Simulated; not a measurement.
**ZrB2: response to strain**

Aim: deform ZrB2 (zz strain of +1 %) and compute stress, forces and field gradients with LAPW, PAW and all-electron datasets made for the crystal.

Method: DFT LDA, scalar-relativistic.

### 1 The structure to begin with

The structure is hexagonal, space group P6/mmm (No. 191). Conventional cell: a = 3.165 Å, b = 3.165 Å, c = 3.520 Å, α = 90.00°, β = 90.00°, γ = 120.00°. Around Zr (site symmetry 6/mmm) lie 12 B at 2.54 Å. Around B (site symmetry -6m2) lie 3 B at 1.83 Å and 6 Zr at 2.54 Å.

Coordinates:

```
CELL_PARAMETERS angstrom
3.16500 0.00000 0.00000
-1.58250 2.74097 0.00000
0.00000 0.00000 3.52000
ATOMIC_POSITIONS crystal
Zr 0.00000 0.00000 0.00000
B 0.33333 0.66667 0.50000
B 0.66667 0.33333 0.50000
```

Atoms are numbered in the order of the input: Zr1, B2, B3.

### 2 After the deformation

Space group P6/mmm before, P6/mmm after.

### 3 LAPW, all electrons

Input file input.yaml:

```yaml
crystal:
  lattice:
    - [3.1649998255, 0.0, 0.0]
    - [-1.5824999128, 2.7409702519, 0.0]
    - [0.0, 0.0, 3.5552]
  atoms:
    - { symbol: Zr, position: [0.0, 0.0, 0.0] }
    - { symbol: B, position: [0.3333333333, 0.6666666667, 0.5] }
    - { symbol: B, position: [0.6666666667, 0.3333333333, 0.5] }
kpoints:
  mp_grid: { grid: [13, 13, 10] }
  band_path:
    path:
      - [0.0, 0.0, 0.0]
      - [0.5, 0.0, 0.0]
      - [0.3333333333, 0.3333333333, 0.0]
      - [0.0, 0.0, 0.0]
      - [0.0, 0.0, 0.5]
      - [0.5, 0.0, 0.5]
      - [0.3333333333, 0.3333333333, 0.5]
      - [0.0, 0.0, 0.5]
      - [0.5, 0.0, 0.5]
    npoints: 5
scf:
  occupations: { method: fermi_dirac, width: 0.03 }
hamiltonian:
  xc: lda
  pseudopotentials: { kind: all_electron, lapw: { basis_error: 0.001 } }
output:
  forces: true
  stress: true
  eigenvalues: true
```

Launch:

```sh
$ dft run input.yaml --threads 1 --pin off --max-ram 4096MiB --backend cpu --events-out ev --progress --plain --runs-dir out
```

Log (excerpt; [...] marks lines left out):

```text
LAPW: plane waves up to 8.651 Å⁻¹, error target 1.0e-3 eV per atom; small_component_spin mean_spin; B in spheres of 0.914 Å, 5 of its electrons in bands, Dirac shells []; Zr in spheres of 1.236 Å, 30 of its electrons in bands, Dirac shells []
[...]
Pseudopotentials: kind: all_electron
Pseudopotential: Zr, LAPW, valence charge 30, Koelling and Harmon's equation, gaussian nucleus
Pseudopotential: B, LAPW, valence charge 5, Koelling and Harmon's equation, gaussian nucleus
Functional definition: SPW92
[...]
Crystal: 3 atoms, lattice volume = 30.842 Å³
Basis set: ecut = 285.1638810917217 eV, 339 PW (Γ), exchange–correlation at level 2
Bands: 24, of which v1, the nominal top of the filled ones, is band 20 counted from 1 (19 counted from 0)
Symmetry: 24 space group operations
Space group: P6/mmm (ITA 191), of the structure as read, at distance tolerance 3.1e-5 Å
k-points: 126 of 1690
[...]
SCF iter   1: F=—  HF=-99165.495711 eV  |F-HF|=—  |Δ(HF+E_count)|=         —  Δρ=7.45e-2  dr2=3.44e0  ethr=8.60e-3  ⟨swp⟩=2.0  Hψ=19882  notcnv=0
[...]
the basis was enlarged: its passes take 35.0 KiB over the memory plan, 1 of 1 planned eigensolver slots
[...]
SCF iter   7: F=-99164.266176 eV  HF=-99164.266176 eV  |F-HF|=7.13e-9  |Δ(HF+E_count)|=   1.18e-7  Δρ=4.59e-6  dr2=3.78e-9  ethr=1.14e-9  ⟨swp⟩=2.6  Hψ=8625  notcnv=0
[...]
NSCF: frozen V_eff on 41 k-points
SCF converged after 7 iterations
Free energy (F): -99164.266176 eV
[...]
E sigma→0 (E₀):  -99164.265609 eV
Entropy (-TS):   -0.001134 eV (-0.378 meV/atom)
Fermi energy:    17.044631 eV
[...]
--- Forces (eV/Å), atoms counted from 1 ---
  atom   1  Zr    -0.00000000     0.00000000     0.00000000
  atom   2  B     -0.00000000    -0.00000000     0.00000000
  atom   3  B      0.00000000     0.00000000     0.00000000
[...]
--- Stress (GPa, compression-positive) ---
       -8.781162      -0.000000      -0.000000
       -0.000000      -8.781162      -0.000000
       -0.000000      -0.000000     -10.617148
  P = ⅓ Tr σ = -9.3932 GPa (-93.932 kbar)
--- Band table (eV; the first three rows and the last of 126) ---
  k-point 0: bands = ["-380.1576", "-293.7631", "-293.7455", "-293.7455", "-154.1358", "-154.1254", "-151.5729", "-151.5698", "-151.5698", "-151.5558", "-151.5558", "-31.5507", "-9.7969", "-9.2223", "-9.2223", "4.3877", "14.3481", "14.3934", "14.3934", "14.5958", "20.3222", "20.3222", [...]
[...]
```

Run time: 23 s. Hardware: 1 thread of Arm Neoverse V2, shared host; peak memory 0.42 GiB.

This run gives: pressure -9.39 GPa; no gap.

### 4 PAW on the default files

Input file input.yaml:

```yaml
crystal:
  lattice:
    - [3.1649998255, 0.0, 0.0]
    - [-1.5824999128, 2.7409702519, 0.0]
    - [0.0, 0.0, 3.5552]
  atoms:
    - { symbol: Zr, position: [0.0, 0.0, 0.0] }
    - { symbol: B, position: [0.3333333333, 0.6666666667, 0.5] }
    - { symbol: B, position: [0.6666666667, 0.3333333333, 0.5] }
kpoints:
  mp_grid: { grid: [13, 13, 10] }
scf:
  occupations: { method: fermi_dirac, width: 0.03 }
hamiltonian:
  xc: lda
  pseudopotentials: { kind: paw }
output:
  forces: true
  stress: true
  eigenvalues: true
  efg: { contact_densities: true }
  write_density: true
  write_potential: true
  elf: true
  volumetric_format: npy
```

Launch:

```sh
$ dft run input.yaml --threads 1 --pin off --max-ram 4096MiB --backend cpu --events-out ev --progress --plain --runs-dir out
```

Log:

```text
Zr: output.efg is read without spin–orbit coupling, which moves field gradients at and beside such atoms by some per cent and up to a factor of two; PAW files take it under magnetization.noncollinear and magnetization.spin_orbit
Engine: dft
Pseudopotentials: kind: paw
Pseudopotential: Zr, paw, valence charge 12, recommended cutoff 420 eV (normal)
Pseudopotential: B, paw, valence charge 3, recommended cutoff 420 eV (normal)
[... 1 set-up line as earlier in the session ...]
  exchange = slater_x
  correlation = pw_c
Crystal: 3 atoms, lattice volume = 30.842 Å³
Basis set: ecut = 420 eV, 563 PW (Γ)
Bands: 13, of which v1, the nominal top of the filled ones, is band 9 counted from 1 (8 counted from 0)
[... 2 set-up lines as earlier in the session ...]
k-points: 126 of 1690
Non-local potential: Zr, projectors of the file, l = 0: 3, l = 1: 2, l = 2: 2, l = 3: 2
Non-local potential: B, projectors of the file, l = 0: 2, l = 1: 2, l = 2: 1
PAW form: soft (Blöchl's): semilocal exchange-correlation on the pseudo side does not see the compensation charge
PAW frozen core: Zr, regenerated for the run's functional, and the local potential with it (the file was generated under x = pbe(κ = 0.804, μ = 0.2195149727645171), c = pbe(β = 0.06672455060314922))
PAW frozen core: B, regenerated for the run's functional, and the local potential with it (the file was generated under x = pbe(κ = 0.804, μ = 0.2195149727645171), c = pbe(β = 0.06672455060314922))
PAW one-centre angular grid: Zr, 590 points (default); XC on 64 Gauss nodes
PAW one-centre angular grid: B, 110 points (default); XC on 64 Gauss nodes
Initial density: superposition of atomic densities (neutral atoms: chi_scale 0, normalization atom), corrected by the library's trained network
Initial wavefunctions: pseudopotential atomic-orbital guess
Functional: x = slater, c = lda
SCF iter   1: F=—  HF=-4380.239322 eV  |F-HF|=—  |Δ(HF+E_count)|=         —  Δρ=5.07e-3  dr2=5.52e-3  ethr=1.77e-3  ⟨swp⟩=5.5  Hψ=8152  notcnv=0
preconditioner: auto → none  [metal: Δε(μ)=0.009 eV  Ē_g=8.726 eV  σ=0.030 eV  W_gap=0.08  n_scr=8 (ndim 8)  ℏωp=21.1 eV  f_vac=0.000  D(μ)=0.43/eV (n_scr^D=0)  sad-step TF]
SCF iter   2: F=—  HF=-4380.238743 eV  |F-HF|=—  |Δ(HF+E_count)|=   5.79e-4  Δρ=3.16e-3  dr2=3.08e-3  ethr=3.07e-5  ⟨swp⟩=1.1  Hψ=2668  notcnv=0
SCF iter   3: F=—  HF=-4380.238065 eV  |F-HF|=—  |Δ(HF+E_count)|=   6.78e-4  Δρ=7.94e-4  dr2=1.32e-4  ethr=1.71e-5  ⟨swp⟩=2.2  Hψ=2851  notcnv=0
SCF iter   4: F=—  HF=-4380.238024 eV  |F-HF|=—  |Δ(HF+E_count)|=   4.06e-5  Δρ=1.26e-4  dr2=1.84e-6  ethr=7.33e-7  ⟨swp⟩=2.5  Hψ=2740  notcnv=0
SCF iter   5: F=—  HF=-4380.238024 eV  |F-HF|=—  |Δ(HF+E_count)|=   7.92e-9  Δρ=1.13e-5  dr2=3.39e-8  ethr=1.02e-8  ⟨swp⟩=2.1  Hψ=2609  notcnv=0
SCF iter   6: F=-4380.238024 eV  HF=-4380.238024 eV  |F-HF|=9.58e-10  |Δ(HF+E_count)|=   6.99e-9  Δρ=2.34e-6  dr2=1.28e-9  ethr=1.89e-10  ⟨swp⟩=5.0  Hψ=8878  notcnv=0
SCF 1 converged in 6 iterations: F = -4380.238024 eV  dr2 = 1.28e-9
SCF converged after 6 iterations
Free energy (F): -4380.238024 eV
Harris-Foulkes:  -4380.238024 eV  (|F-HF|=9.58e-10)
Internal energy: -4380.236890 eV  (E = F + TS)
E sigma→0 (E₀):  -4380.237457 eV
Entropy (-TS):   -0.001134 eV (-0.378 meV/atom)
Fermi energy:    15.561254 eV
--- Per-component energies (eV) ---
  E_band       = -29.691771
  E_kinetic    = 435.569425
  E_local      = -564.808586  (includes V_loc(G=0)·N_el)
  E_nonlocal   = 105.845845
  E_hartree    = 176.906128
  E_xc         = -227.429616
  E_vxc        = -270.664701  (∫ρ·V_xc dr)
  E_paw        = -2994.039916  (= ΣΔE_a)
  E_vpaw       = -89.445338  (= ΣTr[D̂ρ^β])
  E_aug_tail   = 0.000012  (compensation charges beyond the density's cutoff)
  E_ewald      = -1312.742252
  E_core_change = 0.462069  (= ΣΔE_core)
  E_smearing   = -0.001134  (= −TS)
  E_closure    = 0.000000  (closes the sum)
  Σ components = -4380.238024   (vs F -4380.238024, Δ=0.00e0)
--- Forces (eV/Å), atoms counted from 1 ---
  atom   1  Zr    -0.00000000     0.00000000     0.00000000
  atom   2  B     -0.00000000    -0.00000000     0.00000000
  atom   3  B      0.00000000     0.00000000     0.00000000
  max |Σ_I F_I| component: 7.40e-17 eV/Å
--- Stress (GPa, compression-positive) ---
       -8.755713      -0.000000      -0.000000
        0.000000      -8.755713      -0.000000
       -0.000000      -0.000000     -10.654668
  P = ⅓ Tr σ = -9.3887 GPa (-93.887 kbar)
--- PAW observables at the nuclei: V_zz in 10²¹ V/m², potentials from the cell's mean, atoms counted from 1 ---
  atom   1  Zr V_zz =    +4.812963   η = 0.0000   by run symmetry: allowed
            electrostatic potential = -5930.363086 V   contact ρ = 488369.553743 e/Å³
  atom   2  B  V_zz =    +0.102345   η = 0.0000   by run symmetry: allowed
            electrostatic potential = -332.747425 V   contact ρ = 475.382818 e/Å³
  atom   3  B  V_zz =    +0.102345   η = 0.0000   by run symmetry: allowed
            electrostatic potential = -332.747425 V   contact ρ = 475.382818 e/Å³
--- Band table (eV; the first three rows and the last of 126) ---
  k-point 0: bands = ["-33.0416", "-11.2867", "-10.7112", "-10.7112", "2.9033", "12.8643", "12.9118", "12.9118", "13.1133", "18.8360", "18.8360", "19.5387", "19.5387"]
  k-point 1: bands = ["-33.0399", "-11.3212", "-10.7089", "-10.7089", "3.0499", "11.9303", "13.0043", "13.0043", "13.9977", "18.1604", "18.1604", "19.2459", "19.2459"]
  k-point 2: bands = ["-33.0354", "-11.4100", "-10.7028", "-10.7028", "3.4611", "10.8438", "13.2764", "13.2764", "14.9781", "17.2155", "17.2155", "18.5022", "18.5022"]
  k-point 125: bands = ["-32.8917", "-11.3915", "-11.3609", "-11.2534", "6.5317", "7.2583", "10.5863", "12.7767", "12.8580", "19.3954", "21.2598", "21.5884", "21.6135"]
```

It took 4.5 s on 1 thread of Arm Neoverse V2, shared host; peak memory 0.37 GiB.

This run gives: pressure -9.39 GPa; no gap; Vzz Zr1 4.81 (η = 0.00), B2 0.10 (η = 0.00) (10²¹ V/m²).

Density in a lattice plane of the grid's cell (edges 3.16 and 3.16 Å, at 0.500 of the third edge), which holds B.

Ten even steps from '0' (0.15 e/Å³) to '9' (0.79 e/Å³):
```
000012346789987543210000
001123457899986542110000
011234678999976532110000
122346788888876532211111
234567876567876543221112
345788743257876543332233
567887532468987654444445
778998545689987666555666
889998777999988877777778
899998889999899998889999
887777777888999977789998
766655566678998654589987
554444445678986423578876
333223334567875234788754
221112234567876567876543
111111223567888888764322
000001123567999987643211
000001124568999875432110
000001234578998764321000
000011235678887653211000
```
Columns run along the first of these edges and rows up along the second, over one cell in 24 and 20 even steps from the bottom left corner. Atoms in the plane (fractional): B at (0.33, 0.67), B at (0.67, 0.33).

ELF in the same plane.

Values, 12 rows by 12 columns:
```
0.20 0.28 0.43 0.60 0.71 0.77 0.78 0.72 0.61 0.44 0.28 0.20
0.32 0.43 0.53 0.54 0.45 0.42 0.48 0.56 0.55 0.44 0.32 0.28
0.52 0.60 0.54 0.26 0.05 0.05 0.26 0.54 0.60 0.52 0.44 0.44
0.71 0.71 0.45 0.05 0.01 0.10 0.48 0.71 0.70 0.60 0.55 0.61
0.83 0.77 0.42 0.05 0.10 0.43 0.78 0.82 0.71 0.54 0.56 0.72
0.87 0.78 0.48 0.26 0.48 0.78 0.86 0.78 0.48 0.26 0.48 0.78
0.83 0.72 0.56 0.54 0.71 0.82 0.78 0.43 0.10 0.05 0.42 0.77
0.71 0.61 0.55 0.60 0.70 0.71 0.48 0.10 0.01 0.05 0.45 0.71
0.52 0.44 0.44 0.52 0.60 0.54 0.26 0.05 0.05 0.26 0.54 0.60
0.32 0.28 0.32 0.44 0.55 0.56 0.48 0.42 0.45 0.54 0.53 0.43
0.20 0.20 0.28 0.44 0.61 0.72 0.78 0.77 0.71 0.60 0.43 0.28
0.16 0.20 0.32 0.52 0.71 0.83 0.87 0.83 0.71 0.52 0.32 0.20
```
Columns run along the first of these edges and rows up along the second, over one cell in 12 and 12 even steps from the bottom left corner. Atoms in the plane (fractional): B at (0.33, 0.67), B at (0.67, 0.33).

Both are smooth fields of the valence electrons: close to the nuclei they are not physical.

Outside the cores ELF peaks at 0.87 on the B–B line, 0.9 Å from B; 0.69 beside B, off the lines to its neighbours, 0.8 Å from B.

### 5 All-electron PAW on datasets made for the crystal

Changes to input.yaml since step 4:

```diff
@@ -15,3 +15,3 @@
   xc: lda
-  pseudopotentials: { kind: paw }
+  pseudopotentials: { kind: all_electron, datasets: crystal }
 output:
@@ -21,5 +21 @@
   efg: { contact_densities: true }
-  write_density: true
-  write_potential: true
-  elf: true
-  volumetric_format: npy
```

Launch:

```sh
$ dft run input.yaml --threads 1 --pin off --max-ram 4096MiB --backend cpu --events-out ev --progress --plain --runs-dir out
```

Log (excerpt; [...] marks lines left out):

```text
[...]
Zr: output.efg is read without spin–orbit coupling, which moves field gradients at and beside such atoms by some per cent and up to a factor of two; PAW files take it under magnetization.noncollinear and magnetization.spin_orbit
[...]
[... 1 set-up line as earlier in the session ...]
Pseudopotential: Zr, paw, valence charge 12, recommended cutoff 300 eV (normal), Koelling and Harmon's equation, gaussian nucleus
Pseudopotential: B, paw, valence charge 3, recommended cutoff 300 eV (normal), Koelling and Harmon's equation, gaussian nucleus
[... 1 set-up line as earlier in the session ...]
[...]
Crystal: 3 atoms, lattice volume = 30.842 Å³
Basis set: ecut = 300 eV, 365 PW (Γ)
Bands: 13, of which v1, the nominal top of the filled ones, is band 9 counted from 1 (8 counted from 0)
[... 2 set-up lines as earlier in the session ...]
[...]
  atom   3  B      0.00000000     0.00000000     0.00000000
[...]
--- Stress (GPa, compression-positive) ---
       -8.780540      -0.000000      -0.000000
       -0.000000      -8.780540      -0.000000
       -0.000000      -0.000000     -10.616511
  P = ⅓ Tr σ = -9.3925 GPa (-93.925 kbar)
--- PAW observables at the nuclei: V_zz in 10²¹ V/m², potentials from the cell's mean, atoms counted from 1 ---
  atom   1  Zr V_zz =    +4.860322   η = 0.0000   by run symmetry: allowed
            electrostatic potential = -5926.226765 V   contact ρ = 488426.415070 e/Å³
  atom   2  B  V_zz =    +0.128745   η = 0.0000   by run symmetry: allowed
            electrostatic potential = -330.789611 V   contact ρ = 475.413041 e/Å³
  atom   3  B  V_zz =    +0.128745   η = 0.0000   by run symmetry: allowed
            electrostatic potential = -330.789611 V   contact ρ = 475.413041 e/Å³
--- Band table (eV; the first three rows and the last of 126) ---
  k-point 0: bands = ["-31.5506", "-9.7967", "-9.2224", "-9.2224", "4.3878", "14.3481", "14.3933", "14.3933", "14.5957", "20.3221", "20.3221"]
[...]
```

Run time: 10 s. Hardware: 1 thread of Arm Neoverse V2, shared host; peak memory 0.47 GiB.

Result: pressure -9.39 GPa; no gap; Vzz Zr1 4.86 (η = 0.00), B2 0.13 (η = 0.00) (10²¹ V/m²).

### 6 Stress and forces compared

Stress (GPa, compression positive):

```csv
method,xx,yy,zz,yz,xz,xy
LAPW,-8.78,-8.78,-10.62,0.00,0.00,0.00
PAW,-8.76,-8.76,-10.65,0.00,0.00,0.00
crystal datasets,-8.78,-8.78,-10.62,0.00,0.00,0.00
```

| method | pressure (GPa) | Vzz Zr1 (10²¹ V/m²) | Vzz B2 (10²¹ V/m²) | SCF cycles, by the record's count |
| --- | --- | --- | --- | --- |
| LAPW | -9.39 | – | – | 7 |
| PAW | -9.39 | 4.81 | 0.10 | 6 |
| crystal datasets | -9.39 | 4.86 | 0.13 | 8 |

### 7 Results

| quantity | value |
| --- | --- |
| pressure | LAPW -9.39, PAW -9.39, crystal datasets -9.39 GPa |
| largest shear or deviatoric stress (LAPW) | 1.22 GPa |

What this shows: The largest part of the stress beyond the pressure is 1.22 GPa in size, in the zz component; the atoms are carried along and not relaxed. No run of the undeformed cell stands beside it, so pressure and stress hold what the given cell had before the change, as far as its symmetry allows. PAW: stress within 0.04 GPa of LAPW. Crystal datasets: stress within 0.01 GPa of LAPW.
